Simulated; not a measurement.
# Nb₂O₅: two normal modes frozen in, part 2 of 4

How does the energy of Nb2O5 (C2/m, No. 12; 7 atoms in the cell) change over two coordinates at once? A grid of runs gives the map.

DFT PBEsol, scalar-relativistic, plane waves, PAW. The steps go on from the part before.

### 4 Relaxing cell and atoms

The input, input.yaml:

```yaml
crystal:
  lattice:
    - [6.4248201057, -1.9107848223, 0.0083594319]
    - [6.4248201057, 1.9107848223, 0.0083594319]
    - [-0.0529631949, 0.0, 3.9676923613]
  atoms:
    - { symbol: Nb, position: [0.853241453, 0.853241453, 0.9351081123] }
    - { symbol: Nb, position: [0.146758547, 0.146758547, 0.0648918877] }
    - { symbol: O, position: [0.8510946236, 0.8510946236, 0.4865546434] }
    - { symbol: O, position: [0.1489053764, 0.1489053764, 0.5134453566] }
    - { symbol: O, position: [0.0, 0.0, 0.0] }
    - { symbol: O, position: [0.6848537413, 0.6848537413, 0.0039156625] }
    - { symbol: O, position: [0.3151462587, 0.3151462587, 0.9960843375] }
basis:
  ecutwfc: 520.0
kpoints:
  mp_grid: { grid: [8, 8, 8] }
hamiltonian:
  xc: pbesol
  pseudopotentials: { kind: paw, paw: { folder: soft_1 } }
scf:
  occupations: { method: gaussian, width: 0.02 }
output:
  forces: true
  stress: true
  eigenvalues: true
  write_density: true
  write_potential: true
  elf: true
  volumetric_format: npy
relax:
  adjacent_minimum: "off"
  f_tol: 0.005
  max_steps: 80
  cell: { stress_tol: 0.05 }
```

Run with:

```
$ dft run input.yaml --threads 4 --pin off --max-ram 8192MiB --backend cpu --events-out ev --progress --plain --runs-dir out
```

Log:

```text
Warning: <dir> the record states the generating functional pbe (its physics header spells it `PBE`), which answers neither for hamiltonian.xc's functional nor for the pbesol family's — results may be inconsistent (PPs are generated against a specific XC)
Warning: <dir> the record states the generating functional pbe (its physics header spells it `PBE`), which answers neither for hamiltonian.xc's functional nor for the pbesol family's — results may be inconsistent (PPs are generated against a specific XC)
Warning: RAYON_NUM_THREADS=4 ignored (pool sized by the plan → 4); use --threads N
Engine: dft, aarch64-unknown-linux-gnu
Pseudopotentials: kind: paw
Pseudopotential: Nb, paw, valence charge 13, recommended cutoff 420 eV (normal), <dir>
Pseudopotential: O, paw, valence charge 6, recommended cutoff 420 eV (normal), <dir>
Functional definition: PBEsol
  exchange = pbesol_x
  correlation = pbesol_c
Crystal: 7 atoms, lattice volume = 97.420 Å³
Basis set: ecut = 520 eV, 2631 PW (Γ), exchange–correlation on 100×100×60 points (8 copies of the dense FFT grid, shifted against one another)
Bands: 35, of which v1, the nominal top of the filled ones, is band 28 counted from 1 (27 counted from 0)
Symmetry: 4 space group operations
Space group: C2/m (ITA 12), of the structure as read, at distance tolerance 4.6e-5 Å
k-points: 150 of 512
Non-local potential: Nb, projectors of the file, l = 0: 3, l = 1: 2, l = 2: 2, l = 3: 1
Non-local potential: O, projectors of the file, l = 0: 2, l = 1: 2, l = 2: 1
PAW form: soft (Blöchl's): semilocal exchange-correlation on the pseudo side does not see the compensation charge
PAW frozen core: Nb, regenerated for the run's functional, and the local potential with it (the file was generated under x = pbe(κ = 0.804, μ = 0.2195149727645171), c = pbe(β = 0.06672455060314922))
PAW frozen core: O, regenerated for the run's functional, and the local potential with it (the file was generated under x = pbe(κ = 0.804, μ = 0.2195149727645171), c = pbe(β = 0.06672455060314922))
PAW one-centre angular grid: Nb, 590 points (default); XC on 64 Gauss nodes
PAW one-centre angular grid: O, 110 points (default); XC on 64 Gauss nodes
Initial density: superposition of atomic densities (chi_scale 0.1, normalization cell, long waves kept (reshape's long-wave potential 0.03 eV rms))
Initial wavefunctions: pseudopotential atomic-orbital guess
Functional: x = pbesol(κ = 0.804, μ = 0.12345679012345678), c = pbesol(β = 0.046)
SCF iter   1: F=—  HF=-11802.777807 eV  |F-HF|=—  |Δ(HF+E_count)|=         —  Δρ=8.85e-2  dr2=7.69e0  ethr=3.10e-3  ⟨swp⟩=6.0  Hψ=20834  notcnv=0
preconditioner: auto → Resta (q_TF=auto, 2.488 Å⁻¹)  ε∞=5.1  [insulator: Δε(μ)=3.535 eV  Ē_g=11.680 eV  σ=0.020 eV  W_gap=1.00  n_scr=26 (ndim 8)  ℏωp=23.8 eV  f_vac=0.090  D(μ)=0.00/eV (n_scr^D=0)  ε∞_Penn≈5.1]
SCF iter   2: F=—  HF=-11801.453498 eV  |F-HF|=—  |Δ(HF+E_count)|=    1.32e0  Δρ=4.76e-2  dr2=1.03e0  ethr=3.10e-3  ⟨swp⟩=2.9  Hψ=10746  notcnv=0  defer=191
SCF iter   3: F=—  HF=-11801.319810 eV  |F-HF|=—  |Δ(HF+E_count)|=   1.34e-1  Δρ=2.18e-2  dr2=3.08e-1  ethr=1.85e-3  ⟨swp⟩=2.0  Hψ=8103  notcnv=0  defer=191
SCF iter   4: F=—  HF=-11801.318115 eV  |F-HF|=—  |Δ(HF+E_count)|=   1.70e-3  Δρ=1.29e-2  dr2=1.36e-1  ethr=5.49e-4  ⟨swp⟩=2.8  Hψ=9425  notcnv=0  defer=191
SCF iter   5: F=—  HF=-11801.301339 eV  |F-HF|=—  |Δ(HF+E_count)|=   1.68e-2  Δρ=2.51e-3  dr2=1.16e-2  ethr=2.44e-4  ⟨swp⟩=2.0  Hψ=8149  notcnv=0  defer=191
SCF iter   6: F=—  HF=-11801.307718 eV  |F-HF|=—  |Δ(HF+E_count)|=   6.38e-3  Δρ=1.23e-3  dr2=1.96e-3  ethr=2.07e-5  ⟨swp⟩=2.0  Hψ=8108  notcnv=0  defer=191
SCF iter   7: F=—  HF=-11801.309126 eV  |F-HF|=—  |Δ(HF+E_count)|=   1.41e-3  Δρ=7.08e-4  dr2=5.67e-4  ethr=3.50e-6  ⟨swp⟩=2.0  Hψ=8623  notcnv=0  defer=190
SCF iter   8: F=—  HF=-11801.309443 eV  |F-HF|=—  |Δ(HF+E_count)|=   3.17e-4  Δρ=2.50e-4  dr2=6.46e-5  ethr=1.01e-6  ⟨swp⟩=2.0  Hψ=7615  notcnv=0  defer=190
SCF iter   9: F=—  HF=-11801.309697 eV  |F-HF|=—  |Δ(HF+E_count)|=   2.54e-4  Δρ=7.69e-5  dr2=7.61e-6  ethr=1.15e-7  ⟨swp⟩=2.0  Hψ=7720  notcnv=0  defer=190
SCF iter  10: F=—  HF=-11801.309725 eV  |F-HF|=—  |Δ(HF+E_count)|=   2.84e-5  Δρ=1.17e-5  dr2=1.92e-7  ethr=1.36e-8  ⟨swp⟩=2.2  Hψ=7814  notcnv=0  defer=190
SCF iter  11: F=-11801.309726 eV  HF=-11801.309726 eV  |F-HF|=2.14e-8  |Δ(HF+E_count)|=   1.11e-6  Δρ=3.28e-6  dr2=1.13e-8  ethr=1.79e-10  ⟨swp⟩=15.6  Hψ=40194  notcnv=0
SCF 1 converged in 11 iterations: F = -11801.309726 eV  dr2 = 1.13e-8
relax step   1: F+E_penalty+E_count = -11801.30972648 eV  Δ(F+E_penalty+E_count) = +0.000e0 eV  max|allowed force component| = 5.034e-2 eV/Å  Δτ_max = 0.0000 Å  P = -0.016 GPa  Ω = 97.420 Å³  (11 SCF iters, dr2 threshold 1.00e-7 eV, accepted)
Crystal: 7 atoms, lattice volume = 97.397 Å³
Basis set: ecut = 520 eV, 2627 PW (Γ), exchange–correlation on 100×100×60 points (8 copies of the dense FFT grid, shifted against one another)
Initial density: handed on by an earlier stage of this run
Initial wavefunctions: those handed on with the density
iter 1 solved again at ethr=3.88e-8 eV; its pass at ethr=3.10e-3 eV (dr2=2.17e-5 eV) is discarded
SCF iter   1: F=—  HF=-11801.309851 eV  |F-HF|=—  |Δ(HF+E_count)|=         —  Δρ=1.78e-4  dr2=2.12e-5  ethr=3.88e-8  ⟨swp⟩=2.0  Hψ=26475  notcnv=0
preconditioner: auto → Resta (q_TF=auto, 2.488 Å⁻¹)  ε∞=5.9  [insulator: Δε(μ)=2.214 eV  Ē_g=10.737 eV  σ=0.020 eV  W_gap=1.00  n_scr=26 (ndim 8)  ℏωp=23.8 eV  f_vac=0.158  D(μ)=0.00/eV (n_scr^D=0)  ε∞_Penn≈5.9]
SCF iter   2: F=—  HF=-11801.309865 eV  |F-HF|=—  |Δ(HF+E_count)|=   1.38e-5  Δρ=9.90e-5  dr2=4.13e-6  ethr=3.79e-8  ⟨swp⟩=2.0  Hψ=7821  notcnv=0
SCF iter   3: F=—  HF=-11801.309864 eV  |F-HF|=—  |Δ(HF+E_count)|=   4.23e-7  Δρ=4.67e-5  dr2=1.02e-6  ethr=7.38e-9  ⟨swp⟩=2.0  Hψ=7818  notcnv=0
SCF iter   4: F=—  HF=-11801.309864 eV  |F-HF|=—  |Δ(HF+E_count)|=   1.58e-8  Δρ=1.81e-5  dr2=1.62e-7  ethr=1.83e-9  ⟨swp⟩=1.0  Hψ=5256  notcnv=0
SCF iter   5: F=-11801.309864 eV  HF=-11801.309864 eV  |F-HF|=3.49e-10  |Δ(HF+E_count)|=   9.49e-9  Δρ=3.34e-6  dr2=8.68e-9  ethr=2.83e-10  ⟨swp⟩=8.0  Hψ=32327  notcnv=0
SCF 2 converged in 5 iterations: F = -11801.309864 eV  dr2 = 8.68e-9
relax step   2: F+E_penalty+E_count = -11801.30986409 eV  Δ(F+E_penalty+E_count) = -1.376e-4 eV  max|allowed force component| = 4.654e-2 eV/Å  Δτ_max = 0.0012 Å  P = +0.003 GPa  Ω = 97.397 Å³  energy of the carried Pulay correction = +1.755e-6 eV  (5 SCF iters, dr2 threshold 1.58e-7 eV, accepted)
Crystal: 7 atoms, lattice volume = 97.362 Å³
iter 1 solved again at ethr=1.06e-6 eV; its pass at ethr=3.10e-3 eV (dr2=5.95e-4 eV) is discarded
SCF iter   1: F=—  HF=-11801.310122 eV  |F-HF|=—  |Δ(HF+E_count)|=         —  Δρ=1.07e-3  dr2=5.89e-4  ethr=1.06e-6  ⟨swp⟩=2.1  Hψ=26936  notcnv=0
preconditioner: auto → Resta (q_TF=auto, 2.488 Å⁻¹)  ε∞=5.9  [insulator: Δε(μ)=2.185 eV  Ē_g=10.725 eV  σ=0.020 eV  W_gap=1.00  n_scr=26 (ndim 8)  ℏωp=23.8 eV  f_vac=0.158  D(μ)=0.00/eV (n_scr^D=0)  ε∞_Penn≈5.9]
SCF iter   2: F=—  HF=-11801.310040 eV  |F-HF|=—  |Δ(HF+E_count)|=   8.24e-5  Δρ=6.00e-4  dr2=1.28e-4  ethr=1.05e-6  ⟨swp⟩=2.3  Hψ=7357  notcnv=0
SCF iter   3: F=—  HF=-11801.310073 eV  |F-HF|=—  |Δ(HF+E_count)|=   3.30e-5  Δρ=2.69e-4  dr2=4.44e-5  ethr=2.29e-7  ⟨swp⟩=2.0  Hψ=7828  notcnv=0
SCF iter   4: F=—  HF=-11801.310069 eV  |F-HF|=—  |Δ(HF+E_count)|=   3.62e-6  Δρ=4.42e-5  dr2=1.82e-6  ethr=7.93e-8  ⟨swp⟩=2.6  Hψ=7609  notcnv=0
SCF iter   5: F=—  HF=-11801.310070 eV  |F-HF|=—  |Δ(HF+E_count)|=   2.43e-7  Δρ=1.46e-5  dr2=2.37e-7  ethr=3.25e-9  ⟨swp⟩=3.0  Hψ=10001  notcnv=0
SCF iter   6: F=-11801.310070 eV  HF=-11801.310070 eV  |F-HF|=3.95e-8  |Δ(HF+E_count)|=   5.52e-8  Δρ=1.19e-5  dr2=1.23e-7  ethr=2.42e-10  ⟨swp⟩=9.1  Hψ=34051  notcnv=0
SCF 3 converged in 6 iterations: F = -11801.310070 eV  dr2 = 1.23e-7
relax step   3: F+E_penalty+E_count = -11801.31006957 eV  Δ(F+E_penalty+E_count) = -2.055e-4 eV  max|allowed force component| = 4.347e-2 eV/Å  Δτ_max = 0.0082 Å  P = -0.158 GPa  Ω = 97.362 Å³  energy of the carried Pulay correction = +4.399e-6 eV  (6 SCF iters, dr2 threshold 1.35e-7 eV, accepted)
Crystal: 7 atoms, lattice volume = 97.242 Å³
iter 1 solved again at ethr=1.67e-7 eV; its pass at ethr=3.10e-3 eV (dr2=9.34e-5 eV) is discarded
SCF iter   1: F=—  HF=-11801.310107 eV  |F-HF|=—  |Δ(HF+E_count)|=         —  Δρ=3.52e-4  dr2=8.04e-5  ethr=1.67e-7  ⟨swp⟩=2.0  Hψ=26525  notcnv=0
preconditioner: auto → Resta (q_TF=auto, 2.489 Å⁻¹)  ε∞=5.9  [insulator: Δε(μ)=2.185 eV  Ē_g=10.732 eV  σ=0.020 eV  W_gap=1.00  n_scr=26 (ndim 8)  ℏωp=23.8 eV  f_vac=0.158  D(μ)=0.00/eV (n_scr^D=0)  ε∞_Penn≈5.9]
SCF iter   2: F=—  HF=-11801.310118 eV  |F-HF|=—  |Δ(HF+E_count)|=   1.08e-5  Δρ=1.47e-4  dr2=2.03e-5  ethr=1.44e-7  ⟨swp⟩=2.0  Hψ=7836  notcnv=0
SCF iter   3: F=—  HF=-11801.310115 eV  |F-HF|=—  |Δ(HF+E_count)|=   3.22e-6  Δρ=7.74e-5  dr2=4.80e-6  ethr=3.63e-8  ⟨swp⟩=2.5  Hψ=7052  notcnv=0
SCF iter   4: F=-11801.310115 eV  HF=-11801.310114 eV  |F-HF|=2.43e-7  |Δ(HF+E_count)|=   6.36e-7  Δρ=1.73e-5  dr2=3.72e-7  ethr=8.14e-10  ⟨swp⟩=7.5  Hψ=38243  notcnv=0
SCF 4 converged in 4 iterations: F = -11801.310115 eV  dr2 = 3.72e-7
relax step   4: F+E_penalty+E_count = -11801.31011461 eV  Δ(F+E_penalty+E_count) = -4.504e-5 eV  max|allowed force component| = 1.951e-2 eV/Å  Δτ_max = 0.0009 Å  P = +0.151 GPa  Ω = 97.242 Å³  energy of the carried Pulay correction = +1.347e-5 eV  (4 SCF iters, dr2 threshold 4.56e-7 eV, accepted)
Crystal: 7 atoms, lattice volume = 97.329 Å³
iter 1 solved again at ethr=1.30e-7 eV; its pass at ethr=3.10e-3 eV (dr2=7.27e-5 eV) is discarded
SCF iter   1: F=—  HF=-11801.310163 eV  |F-HF|=—  |Δ(HF+E_count)|=         —  Δρ=3.17e-4  dr2=6.35e-5  ethr=1.30e-7  ⟨swp⟩=2.0  Hψ=26506  notcnv=0
SCF iter   2: F=—  HF=-11801.310178 eV  |F-HF|=—  |Δ(HF+E_count)|=   1.54e-5  Δρ=1.60e-4  dr2=1.27e-5  ethr=1.13e-7  ⟨swp⟩=2.0  Hψ=7836  notcnv=0
SCF iter   3: F=—  HF=-11801.310177 eV  |F-HF|=—  |Δ(HF+E_count)|=   1.52e-6  Δρ=7.93e-5  dr2=2.40e-6  ethr=2.27e-8  ⟨swp⟩=2.0  Hψ=7270  notcnv=0
SCF iter   4: F=-11801.310177 eV  HF=-11801.310177 eV  |F-HF|=6.77e-8  |Δ(HF+E_count)|=   3.45e-8  Δρ=2.06e-5  dr2=2.54e-7  ethr=5.06e-10  ⟨swp⟩=7.0  Hψ=37527  notcnv=0
SCF 5 converged in 4 iterations: F = -11801.310177 eV  dr2 = 2.54e-7
relax step   5: F+E_penalty+E_count = -11801.31017669 eV  Δ(F+E_penalty+E_count) = -6.208e-5 eV  max|allowed force component| = 3.239e-3 eV/Å  Δτ_max = 0.0018 Å  P = -0.018 GPa  Ω = 97.329 Å³  energy of the carried Pulay correction = +6.836e-6 eV  (4 SCF iters, dr2 threshold 2.83e-7 eV, accepted)
Initial wavefunctions: pseudopotential atomic-orbital guess (no wavefunctions were taken with the density)
iter 1 solved again at ethr=3.97e-8 eV; its pass at ethr=3.10e-3 eV (dr2=2.22e-5 eV) is discarded
SCF iter   1: F=—  HF=-11801.310120 eV  |F-HF|=—  |Δ(HF+E_count)|=         —  Δρ=2.30e-5  dr2=2.63e-7  ethr=3.97e-8  ⟨swp⟩=4.1  Hψ=38569  notcnv=0
preconditioner: auto → Resta (q_TF=auto, 2.488 Å⁻¹)  ε∞=5.9  [insulator: Δε(μ)=2.187 eV  Ē_g=10.727 eV  σ=0.020 eV  W_gap=1.00  n_scr=26 (ndim 8)  ℏωp=23.8 eV  f_vac=0.158  D(μ)=0.00/eV (n_scr^D=0)  ε∞_Penn≈5.9]
SCF iter   2: F=—  HF=-11801.310167 eV  |F-HF|=—  |Δ(HF+E_count)|=   4.76e-5  Δρ=1.13e-5  dr2=6.90e-8  ethr=4.70e-10  ⟨swp⟩=2.0  Hψ=9457  notcnv=0
SCF iter   3: F=—  HF=-11801.310168 eV  |F-HF|=—  |Δ(HF+E_count)|=   7.43e-7  Δρ=5.54e-6  dr2=2.46e-8  ethr=1.23e-10  ⟨swp⟩=2.4  Hψ=7231  notcnv=0
SCF iter   4: F=—  HF=-11801.310168 eV  |F-HF|=—  |Δ(HF+E_count)|=   1.19e-7  Δρ=1.75e-6  dr2=2.76e-9  ethr=4.40e-11  ⟨swp⟩=2.1  Hψ=7468  notcnv=0
SCF iter   5: F=—  HF=-11801.310168 eV  |F-HF|=—  |Δ(HF+E_count)|=   3.69e-9  Δρ=1.11e-6  dr2=1.08e-9  ethr=4.93e-12  ⟨swp⟩=2.0  Hψ=7829  notcnv=0
SCF iter   6: F=—  HF=-11801.310168 eV  |F-HF|=—  |Δ(HF+E_count)|=   2.73e-9  Δρ=3.14e-7  dr2=1.29e-10  ethr=1.93e-12  ⟨swp⟩=2.0  Hψ=7729  notcnv=0
SCF iter   7: F=-11801.310168 eV  HF=-11801.310168 eV  |F-HF|=6.73e-11  |Δ(HF+E_count)|=  3.71e-10  Δρ=1.42e-7  dr2=1.90e-11  ethr=1.00e-12  ⟨swp⟩=6.1  Hψ=24458  notcnv=0
SCF 6 converged in 7 iterations: F = -11801.310168 eV  dr2 = 1.90e-11
relax step   6: F+E_penalty+E_count = -11801.31016807 eV  Δ(F+E_penalty+E_count) = +8.619e-6 eV  max|allowed force component| = 3.205e-3 eV/Å  Δτ_max = 0.0000 Å  P = -0.018 GPa  Ω = 97.329 Å³  stress off target by 3.61e-2 GPa  SCF on the basis re-selected at this cell (its energy is not comparable with the rows above)  (7 SCF iters)
basis re-selected at this cell: Δ(F+E_penalty+E_count) = +8.619e-6 eV, ΔP = -0.000 GPa vs the last step (what re-selecting the basis moved, of the pressure what is left beyond the Pulay correction that the steps carried, after the strain that the cell walked since its last selection, with what the two solves' SCF thresholds leave and, on support functions, any second-order correction that the steps lacked; it is no measure of the basis error at this ecutwfc). This SCF's stress stands 3.61e-2 GPa from its target on what of the cell is left free (relax.cell.stress_tol is 5.00e-2 GPa) and its largest allowed force component is 3.21e-3 eV/Å (relax.f_tol is 5.00e-3 eV/Å): within both
SCF converged after 7 iterations
Free energy (F): -11801.310168 eV
Harris-Foulkes:  -11801.310168 eV  (|F-HF|=6.73e-11)
Internal energy: -11801.310168 eV  (E = F + TS)
E sigma→0 (E₀):  -11801.310168 eV
Fermi energy:    7.429831 eV
--- Per-component energies (eV) ---
  E_band       = -481.702080
  E_kinetic    = 1583.352221
  E_local      = -4610.283749  (includes V_loc(G=0)·N_el)
  E_nonlocal   = 446.162695
  E_hartree    = 1699.854898
  E_xc         = -680.967286
  E_vxc        = -851.050285  (∫ρ·V_xc dr)
  E_paw        = -6833.932923  (= ΣΔE_a)
  E_vpaw       = -449.593939  (= ΣTr[D̂ρ^β])
  E_aug_tail   = 0.001071  (compensation charges beyond the density's cutoff)
  E_ewald      = -3406.050953
  E_core_change = 0.553859  (= ΣΔE_core)
  E_smearing   = -0.000000  (= −TS)
  E_closure    = -0.000000  (closes the sum)
  Σ components = -11801.310168   (vs F -11801.310168, Δ=0.00e0)
--- Forces (eV/Å), atoms counted from 1 ---
  atom   1  Nb     0.00320501     0.00000000     0.00246060
  atom   2  Nb    -0.00320501     0.00000000    -0.00246060
  atom   3  O     -0.00122511     0.00000000    -0.00151868
  atom   4  O      0.00122511     0.00000000     0.00151868
  atom   5  O      0.00000000     0.00000000     0.00000000
  atom   6  O      0.00257888     0.00000000     0.00017826
  atom   7  O     -0.00257888     0.00000000    -0.00017826
  max |Σ_I F_I| component: 4.34e-19 eV/Å
--- Stress (GPa, compression-positive) ---
       -0.035478       0.000000      -0.004824
        0.000000      -0.019949       0.000000
       -0.004824       0.000000       0.001698
  P = ⅓ Tr σ = -0.0179 GPa (-0.179 kbar)
--- Band table (eV; the first three rows and the last of 150) ---
  k-point 0: bands = ["-48.2613", "-48.2362", "-24.7184", "-24.5002", "-24.4824", "-24.4542", "-24.3742", "-24.3627", "-11.4339", "-10.8430", "-10.1175", "-10.0286", "-10.0256", "1.6526", "1.7409", "1.8998", "3.3947", "3.4765", "3.9963", "4.2569", "4.3889", "4.5860", "4.8480", "4.8900", "5.1555", "5.3381", "5.3939", "5.6502", "8.7833", "9.0701", "9.3976", "10.7024", "10.8602", "11.6030", "11.8151"]
  k-point 1: bands = ["-48.2610", "-48.2360", "-24.7174", "-24.5208", "-24.5023", "-24.4534", "-24.3735", "-24.3627", "-11.4165", "-10.8377", "-10.0461", "-9.9553", "-9.8729", "1.6454", "1.7337", "1.8711", "2.9798", "3.4749", "3.6711", "4.1836", "4.3053", "4.5090", "4.7173", "4.9406", "4.9954", "5.0410", "5.2377", "5.4485", "9.0516", "9.3873", "9.7118", "10.8305", "10.9334", "11.6110", "12.0473"]
  k-point 2: bands = ["-48.2604", "-48.2354", "-24.7152", "-24.5703", "-24.5496", "-24.4514", "-24.3717", "-24.3621", "-11.3827", "-10.8273", "-10.0315", "-9.5931", "-9.4718", "1.5884", "1.7146", "1.7646", "2.4110", "2.7679", "3.2350", "3.4538", "3.8965", "4.2390", "4.4674", "4.6109", "4.7529", "5.0511", "5.1062", "5.7238", "9.5616", "10.1092", "10.4213", "11.1882", "11.2313", "11.6444", "12.5699"]
  k-point 149: bands = ["-48.2577", "-48.2363", "-24.6458", "-24.6398", "-24.5701", "-24.4783", "-24.4532", "-24.3644", "-11.2000", "-10.8533", "-10.1212", "-8.9617", "-8.8391", "0.7839", "1.1528", "1.2829", "1.5292", "2.3917", "2.6243", "3.2836", "3.7684", "3.8297", "3.9444", "4.6663", "4.7759", "4.8004", "5.2466", "6.2030", "9.7456", "11.0328", "11.2083", "11.5488", "11.8066", "12.0903", "12.1438"]
--- Relaxed structure (5 steps of the walk, 5 accepted, 1 SCFs on fresh bases) ---
  F+E_penalty+E_count = -11801.31016807 eV   max|allowed force component| = 3.205e-3 eV/Å   (the final SCF, on the basis selected at the relaxed cell)
  cell:  # Å, volume = 97.3294 Å³
    - [6.433382534980275, -1.9103346024572347, 0.010126952214698191]
    - [6.433382534980275, 1.9103346024572347, 0.010126952214698191]
    - [-0.05193176532538367, -2.0896812709871195e-19, 3.9596456149263988]
  atoms:
    - { symbol: Nb, position: [0.8533699455120326, 0.8533699455120326, 0.9371229615503848] }
    - { symbol: Nb, position: [0.14663005448796765, 0.14663005448796765, 0.0628770384496148] }
    - { symbol: O, position: [0.8511619846818995, 0.8511619846818995, 0.48676051292658734] }
    - { symbol: O, position: [0.14883801531810043, 0.14883801531810043, 0.5132394870734124] }
    - { symbol: O, position: [-1.2174188573278402e-21, -1.2174188573278383e-21, -2.9226303180916195e-21] }
    - { symbol: O, position: [0.6848271446694095, 0.6848271446694095, 0.00379231497194787] }
    - { symbol: O, position: [0.3151728553305904, 0.3151728553305904, 0.9962076850280519] }
```

Run time: 49 s. Hardware: 4 threads of Arm Neoverse V2, shared host; peak memory 0.81 GiB.

Step by step:

```
step  energy from step 1 (eV/cell)  largest force component (eV/Å)  pressure (GPa)  volume (Å³)
   1                        0.0000                          0.0503           -0.02        97.42
   2                       -0.0001                          0.0465            0.00        97.40
   3                       -0.0003                          0.0435           -0.16        97.36
   4                       -0.0004                          0.0195            0.15        97.24
   5                       -0.0005                          0.0032           -0.02        97.33
   6                       -0.0004                          0.0032           -0.02        97.33
```

Step 1 is the start. Step 6 repeats the geometry before it on a plane-wave basis chosen anew for that cell, so its energy need not be comparable with the rows above.

Lengths and angles in the start's conventional setting:

|  | before | after | change |
| --- | --- | --- | --- |
| a (Å) | 12.850 | 12.867 | +0.1 % |
| b (Å) | 3.822 | 3.821 | 0.0 % |
| c (Å) | 3.968 | 3.960 | -0.2 % |
| β (°) | 90.69 | 90.66 | 0.0 % |
| volume (Å³/atom) | 13.92 | 13.90 | -0.1 % |
| shortest distance (Å) | 1.780 | 1.783 | +0.2 % |
| space group (0.01 Å) | C2/m | C2/m | same |

The run keeps the 4 symmetry operations of the start, so it could not have lowered the symmetry.

The maps below are laid out on this run's own conventional cell (a, b, c = 12.867, 3.821, 3.960 Å).

Density in a lattice plane of the grid's cell (edges 12.87 and 3.96 Å, at 0.000 of the third edge), which holds Nb and O.

Ten even steps from '0' (0.00 e/Å³) to '9' (8.73 e/Å³):
```
100000011000000011014410
000110000000000000001100
000671000000000000017600
000110000000000000001100
101441011000000011000000
931551067100000176015513
```
Columns run along the first of these edges and rows up along the second, over one cell in 24 and 6 even steps from the bottom left corner. Atoms in the plane (fractional): Nb at (0.85, 0.94), Nb at (0.15, 0.06), O at (0.85, 0.49), O at (0.15, 0.51), O at (0.00, 0.00), O at (0.68, 0.00), O at (0.32, 1.00).

ELF in the same plane.

Values, 6 rows by 12 columns:
```
0.82 0.12 0.36 0.40 0.81 0.15 0.00 0.13 0.81 0.31 0.69 0.31
0.17 0.38 0.82 0.05 0.16 0.02 0.00 0.01 0.13 0.07 0.56 0.32
0.01 0.73 0.50 0.21 0.01 0.00 0.00 0.00 0.01 0.21 0.50 0.73
0.17 0.32 0.56 0.07 0.13 0.01 0.00 0.02 0.16 0.05 0.82 0.38
0.82 0.31 0.69 0.31 0.81 0.13 0.00 0.15 0.81 0.40 0.36 0.12
0.23 0.40 0.59 0.58 0.49 0.26 0.01 0.26 0.49 0.58 0.59 0.40
```
Columns run along the first of these edges and rows up along the second, over one cell in 12 and 6 even steps from the bottom left corner. Atoms in the plane (fractional): Nb at (0.85, 0.94), Nb at (0.15, 0.06), O at (0.85, 0.49), O at (0.15, 0.51), O at (0.00, 0.00), O at (0.68, 0.00), O at (0.32, 1.00).

Both are smooth fields of the valence electrons: close to the nuclei they are not physical.

Outside the cores ELF peaks at 0.85 in the shell around O, 0.6 Å from O; 0.83 beside O, off the lines to its neighbours, 0.6 Å from O.

(Continued in part 3 of 4.)
